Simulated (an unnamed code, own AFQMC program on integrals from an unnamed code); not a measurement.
# The selenium atom (triplet): quantum Monte Carlo beside coupled cluster, def2-TZVPP

How near does AFQMC come to the top of the ladder for the selenium atom (triplet)?

Program: unnamed code, Gaussian basis, and an in-house AFQMC program on its integrals; all values are calculated. Level of theory: def2-TZVPP, frozen cores. These are calculated values, not measurements.

The runs, in order: Full CI; PBE (unrestricted); CCSD(T) on UHF; r2SCAN (unrestricted); PBE0 (unrestricted); B3LYP (unrestricted); wB97M-V (unrestricted); B2PLYP (unrestricted); Full CI; Full CI (quintet); CCSDT(Q) on UHF; CCSDTQ on UHF; Phaseless AFQMC, CISD trial on UHF; Free-projection AFQMC, CISD trial on UHF.

1 further run of the same task is left out (it didn't finish).

**1. The atom**

A free atom, in its lowest state of this spin that the program finds. No spin-orbit coupling is included. The filled d shell of Se may be among the frozen orbitals whatever the setting's name suggests; the logs give the count.

1 atom, charge 0, spin multiplicity 3.

**2. Full CI**

Input file in.yaml:

```yaml
crystal:
  periodic: [false, false, false]
  atoms:
    - {symbol: Se, position_ang: [0.000000, 0.000000, 0.000000]}
basis:
  gaussian: {orbitals: def2-TZVPP}
magnetization: {spin_polarized: false, initial_magnetization: 2}
correlation: {method: fci, electrons: outside_noble_gas}
```

Command:

```
> dft run in.yaml --threads 1 --pin off --events-out ev --progress --plain --max-ram 24576MiB --backend cuda --devices 0, --max-vram 18GiB
```

Output:

```text
Functional definition: HF
  name "HF"
  cite "Fock, Z. Phys. 61, 126 (1930) doi:10.1007/BF01340294"
  parent pbe
  exchange = exact_x
  correlation = 0
435 factors; integrals over basis functions are off by at most 4.7e-8 eV
mean field evaluation 1: about -65302.3123 eV, gradient 4.8e0 eV
mean field evaluation 2: about -65302.3124 eV, gradient 4.8e0 eV
mean field evaluation 4: about -65302.4866 eV, gradient 7.0e-1 eV
mean field evaluation 8: about -65302.4878 eV, gradient 2.3e-5 eV
mean field evaluation 16: about -65302.4870 eV, gradient 1.2e-1 eV
mean field evaluation 32: about -65302.4875 eV, gradient 1.8e-1 eV
mean field -65302.48784503 eV, -2399.8221646888 hartree, gradient 5.5e-7 eV, S^2 2.000000; 3 other end points of the search recorded, 0 dependent functions left out
mean field evaluation 64: about -65302.6246 eV, gradient 4.0e-3 eV
14 core orbitals not correlated: weight in the atoms' cores, before any rotation towards them, 1.000 or more for the frozen orbitals, at most 0.000 for the correlated occupied ones
reference -65302.48784503 eV, -2399.8221646888 hartree; 4, 2 occupied and 30, 32 virtual orbitals, 435 factors
state -65305.97573058 eV, -2399.9503421184 hartree
Total energy: -65305.97573058 eV, -2399.9503421184 hartree
```

Run time: 6 s. Hardware: 1 × NVIDIA H100 80GB HBM3 with 1 thread of AMD EPYC 7R13 (Zen 3), shared host; peak host memory 1.6 GiB.

From the report: 4,476,032 determinants, symmetry B3g.

**3. PBE (unrestricted)**

Input file in.yaml:

```yaml
crystal:
  periodic: [false, false, false]
  atoms:
    - {symbol: Se, position_ang: [0.000000, 0.000000, 0.000000]}
basis:
  gaussian: {orbitals: def2-TZVPP}
magnetization: {spin_polarized: true, initial_magnetization: 2}
hamiltonian: {xc: {name: PBE}}
output: {orbitals: {seedname: orbitals}}
```

Command:

```
> dft run in.yaml --threads 1 --pin off --events-out ev --progress --plain --max-ram 8192MiB --backend cpu
```

Output:

```text
Functional definition: PBE
  name "PBE"
  cite "Perdew, Burke & Ernzerhof, Phys. Rev. Lett. 77, 3865 (1996) doi:10.1103/PhysRevLett.77.3865"
  parent pbe
  parameter kappa = 0.804
  parameter beta = 0.06672455060314922
  exchange = pbe_x(kappa = kappa, mu = beta*pi^2/3)
  correlation = pbe_c(beta = beta)
387 factors; their error is unknown
mean field evaluation 1: about -65337.8082 eV, gradient 7.2e0 eV
mean field evaluation 2: about -65337.9394 eV, gradient 3.9e0 eV
mean field evaluation 4: about -65337.9641 eV, gradient 2.1e-1 eV
mean field evaluation 8: about -65337.9367 eV, gradient 2.5e-3 eV
mean field evaluation 16: about -65337.9378 eV, gradient 1.9e-4 eV
mean field evaluation 32: about -65337.9372 eV, gradient 7.6e-4 eV
mean field -65337.93667269 eV, -2401.1248850772 hartree, gradient 1.6e-6 eV, S^2 2.002593; 3 other end points of the search recorded, 0 dependent functions left out
reference -65337.93669467 eV, -2401.1248858848 hartree; 18, 16 occupied and 30, 32 virtual orbitals, 387 factors
Total energy: -65337.93669467 eV, -2401.1248858848 hartree
```

It took 1.2 s on 1 thread of AMD EPYC 7R13 (Zen 3), shared host; peak memory 1.6 GiB.

From the report: ⟨S²⟩ of the determinant 2.003 (pure triplet: 2.00).

**4. CCSD(T) on UHF**

in.yaml: that of step 3 with these lines changed.

```diff
@@ -7,3 +7,2 @@
 magnetization: {spin_polarized: true, initial_magnetization: 2}
-hamiltonian: {xc: {name: PBE}}
-output: {orbitals: {seedname: orbitals}}
+correlation: {method: ccsd_t, electrons: outside_noble_gas, hamiltonian_folder: ham}
```

Command:

```
> dft run in.yaml --threads 1 --pin off --events-out ev --progress --plain --max-ram 24576MiB --backend cuda --devices 0, --max-vram 18GiB
```

Output (excerpt; [...] marks lines left out):

```text
Functional definition: HF
  name "HF"
  cite "Fock, Z. Phys. 61, 126 (1930) doi:10.1007/BF01340294"
  parent pbe
[...]
322 factors; integrals over basis functions are off by at most 1.6e-4 eV
[...]
mean field -65302.62461849 eV, -2399.8271910208 hartree, gradient 3.3e-6 eV, S^2 2.010209; 4 other end points of the search recorded, 0 dependent functions left out
14 core orbitals not correlated: weight in the atoms' cores, before any rotation towards them, 1.000 or more for the frozen orbitals, at most 0.000 for the correlated occupied ones
reference -65302.62461849 eV, -2399.8271910208 hartree; 4, 2 occupied and 30, 32 virtual orbitals, 322 factors
second order -2.72431937 eV of doubles, -0.00000000 eV of singles
cycle   1  -3.12108334 eV  change   -4.0e-1 eV  update   4.2e-2
[...]
cycle   8  -3.24108316 eV  change    4.8e-7 eV  update   1.9e-6
perturbative correction -0.09991965 eV, -0.0036719794 hartree
Total energy: -65305.96562130 eV, -2399.9499706093 hartree
```

Wall time 2.8 s (1 × NVIDIA H100 80GB HBM3 with 1 thread of AMD EPYC 7R13 (Zen 3), shared host); peak host memory 1.6 GiB.

From the report: ⟨S²⟩ of the determinant 2.010 (pure triplet: 2.00); correlation -3.3410 eV; T1 0.008; largest double amplitude 0.05.

This run also writes the integrals to the folder ham.

**5. r2SCAN (unrestricted)**

in.yaml: that of step 4 with these lines changed.

```diff
@@ -7,2 +7,2 @@
 magnetization: {spin_polarized: true, initial_magnetization: 2}
-correlation: {method: ccsd_t, electrons: outside_noble_gas, hamiltonian_folder: ham}
+hamiltonian: {xc: {name: r2SCAN}}
```

Command:

```
> dft run in.yaml --threads 1 --pin off --events-out ev --progress --plain --max-ram 8192MiB --backend cpu
```

Output (excerpt; [...] marks lines left out):

```text
Functional definition: r2SCAN
  name "r2SCAN"
  cite "Furness, Kaplan, Ning, Perdew & Sun, J. Phys. Chem. Lett. 11, 8208 (2020) doi:10.1021/acs.jpclett.0c02405"
  cite "Furness, Kaplan, Ning, Perdew & Sun, J. Phys. Chem. Lett. 11, 9248 (2020) doi:10.1021/acs.jpclett.0c03077"
  parent r2scan
[...]
387 factors; their error is unknown
[...]
mean field -65347.47072662 eV, -2401.4752550966 hartree, gradient 5.3e-5 eV, S^2 2.004885; 2 other end points of the search recorded, 0 dependent functions left out
reference -65347.47073432 eV, -2401.4752553799 hartree; 18, 16 occupied and 30, 32 virtual orbitals, 387 factors
Total energy: -65347.47073432 eV, -2401.4752553799 hartree
```

Wall time 2.4 s (1 thread of AMD EPYC 7R13 (Zen 3), shared host); peak memory 1.6 GiB.

From the report: ⟨S²⟩ of the determinant 2.005 (pure triplet: 2.00).

**6. PBE0 (unrestricted)**

in.yaml: that of step 5 with these lines changed.

```diff
@@ -7,2 +7,3 @@
 magnetization: {spin_polarized: true, initial_magnetization: 2}
-hamiltonian: {xc: {name: r2SCAN}}
+hamiltonian: {xc: {name: PBE0}}
+output: {orbitals: {seedname: orbitals}}
```

Same command.

Output:

```text
Functional definition: PBE0
  name "PBE0"
  cite "Adamo & Barone, J. Chem. Phys. 110, 6158 (1999) doi:10.1063/1.478522"
  cite "Perdew, Burke & Ernzerhof, Phys. Rev. Lett. 77, 3865 (1996) doi:10.1103/PhysRevLett.77.3865"
  parent pbe
  parameter a = 0.25
  parameter kappa = 0.804
  parameter beta = 0.06672455060314922
  exchange = (1 - a)*pbe_x(kappa = kappa, mu = beta*pi^2/3) + a*exact_x
  correlation = pbe_c(beta = beta)
322 factors; integrals over basis functions are off by at most 1.6e-4 eV
mean field evaluation 1: about -65340.0115 eV, gradient 4.9e0 eV
mean field evaluation 2: about -65340.1108 eV, gradient 1.7e0 eV
mean field evaluation 4: about -65340.1160 eV, gradient 5.4e-1 eV
mean field evaluation 8: about -65340.1181 eV, gradient 1.9e-3 eV
mean field -65340.11805328 eV, -2401.2050493353 hartree, gradient 1.1e-5 eV, S^2 2.003670; 0 other end points of the search recorded, 0 dependent functions left out
reference -65340.11806997 eV, -2401.2050499486 hartree; 18, 16 occupied and 30, 32 virtual orbitals, 322 factors
Total energy: -65340.11806997 eV, -2401.2050499486 hartree
```

Wall time 0.72 s (1 thread of AMD EPYC 7R13 (Zen 3), shared host); peak memory 1.6 GiB.

From the report: ⟨S²⟩ of the determinant 2.004 (pure triplet: 2.00).

**7. B3LYP (unrestricted)**

in.yaml: that of step 6 with these lines changed.

```diff
@@ -7,3 +7,2 @@
 magnetization: {spin_polarized: true, initial_magnetization: 2}
-hamiltonian: {xc: {name: PBE0}}
-output: {orbitals: {seedname: orbitals}}
+hamiltonian: {xc: {name: B3LYP}}
```

Launched as before.

Output (excerpt; [...] marks lines left out):

```text
Functional definition: B3LYP
  name "B3LYP"
  cite "Stephens, Devlin, Chabalowski & Frisch, J. Phys. Chem. 98, 11623 (1994) doi:10.1021/j100096a001"
  cite "Becke, Phys. Rev. A 38, 3098 (1988) doi:10.1103/PhysRevA.38.3098"
  cite "Lee, Yang & Parr, Phys. Rev. B 37, 785 (1988) doi:10.1103/PhysRevB.37.785"
  cite "Vosko, Wilk & Nusair, Can. J. Phys. 58, 1200 (1980) doi:10.1139/p80-159"
[...]
322 factors; integrals over basis functions are off by at most 1.6e-4 eV
[...]
mean field -65348.84185665 eV, -2401.5256431960 hartree, gradient 8.9e-5 eV, S^2 2.002597; 0 other end points of the search recorded, 0 dependent functions left out
reference -65348.84199907 eV, -2401.5256484299 hartree; 18, 16 occupied and 30, 32 virtual orbitals, 322 factors
Total energy: -65348.84199907 eV, -2401.5256484299 hartree
```

Run time: 0.85 s. Hardware: 1 thread of AMD EPYC 7R13 (Zen 3), shared host; peak memory 1.6 GiB.

From the report: ⟨S²⟩ of the determinant 2.003 (pure triplet: 2.00).

**8. wB97M-V (unrestricted)**

in.yaml: that of step 7 with these lines changed.

```diff
@@ -7,2 +7,3 @@
 magnetization: {spin_polarized: true, initial_magnetization: 2}
-hamiltonian: {xc: {name: B3LYP}}
+hamiltonian: {xc: {name: wB97M-V}}
+output: {orbitals: {seedname: orbitals}}
```

Same command.

Output (excerpt; [...] marks lines left out):

```text
Functional definition: wB97M-V
  name "wB97M-V"
  cite "Mardirossian & Head-Gordon, J. Chem. Phys. 144, 214110 (2016) doi:10.1063/1.4952647"
  cite "Becke, J. Chem. Phys. 107, 8554 (1997) doi:10.1063/1.475007"
  cite "Vydrov & Van Voorhis, J. Chem. Phys. 133, 244103 (2010) doi:10.1063/1.3521275"
  # Of w^i u^j: cxij and so on, Table III.
[...]
  gx(w, u) = 1 - cx + cx01*u + cx10*w
  gss(w, u) = css00 + css04*u^4 + css10*w + css20*w^2 + css43*w^4*u^3
  gos(w, u) = cos00 + cos10*w + (cos20 + cos21*u)*w^2 + (cos60 + cos61*u)*w^6
[...]
      + integral(e_c_pw_mod_opposite_spin*gos(b97_w_opposite, b97_u_opposite)) + vv10(b, c)
322 factors; integrals over basis functions are off by at most 1.6e-4 eV
60 factors; integrals over basis functions are off by at most 1.0e-4 eV
[...]
mean field -65344.27812513 eV, -2401.3579291559 hartree, gradient 2.7e-5 eV, S^2 2.002819; 0 other end points of the search recorded, 0 dependent functions left out
reference -65344.27814859 eV, -2401.3579300180 hartree; 18, 16 occupied and 30, 32 virtual orbitals, 322 factors
Total energy: -65344.27814859 eV, -2401.3579300180 hartree
```

It took 2.4 s on 1 thread of AMD EPYC 7R13 (Zen 3), shared host; peak memory 1.6 GiB.

From the report: ⟨S²⟩ of the determinant 2.003 (pure triplet: 2.00).

**9. B2PLYP (unrestricted)**

in.yaml: that of step 8 with these lines changed.

```diff
@@ -7,3 +7,3 @@
 magnetization: {spin_polarized: true, initial_magnetization: 2}
-hamiltonian: {xc: {name: wB97M-V}}
-output: {orbitals: {seedname: orbitals}}
+hamiltonian: {xc: {name: B2PLYP}}
+correlation: {electrons: outside_noble_gas}
```

Same command.

Output (excerpt; [...] marks lines left out):

```text
Functional definition: B2PLYP
  name "B2PLYP"
  cite "Grimme, J. Chem. Phys. 124, 034108 (2006) doi:10.1063/1.2148954"
  cite "Becke, Phys. Rev. A 38, 3098 (1988) doi:10.1103/PhysRevA.38.3098"
  cite "Lee, Yang & Parr, Phys. Rev. B 37, 785 (1988) doi:10.1103/PhysRevB.37.785"
[...]
322 factors; integrals over basis functions are off by at most 1.6e-4 eV
[...]
mean field -65335.75414117 eV, -2401.0446785231 hartree, gradient 2.6e-6 eV, S^2 2.004700; 0 other end points of the search recorded, 0 dependent functions left out
14 core orbitals not correlated: weight in the atoms' cores, before any rotation towards them, 1.000 or more for the frozen orbitals, at most 0.000 for the correlated occupied ones
reference -65335.75423208 eV, -2401.0446818641 hartree; 4, 2 occupied and 30, 32 virtual orbitals, 322 factors
second order -3.34148072 eV of doubles, -0.00000000 eV of singles
Total energy: -65336.65643187 eV, -2401.0778370950 hartree
```

Run time: 0.82 s. Hardware: 1 thread of AMD EPYC 7R13 (Zen 3), shared host; peak memory 1.6 GiB.

From the report: ⟨S²⟩ of the determinant 2.005 (pure triplet: 2.00).

[end of part 1 of 2]
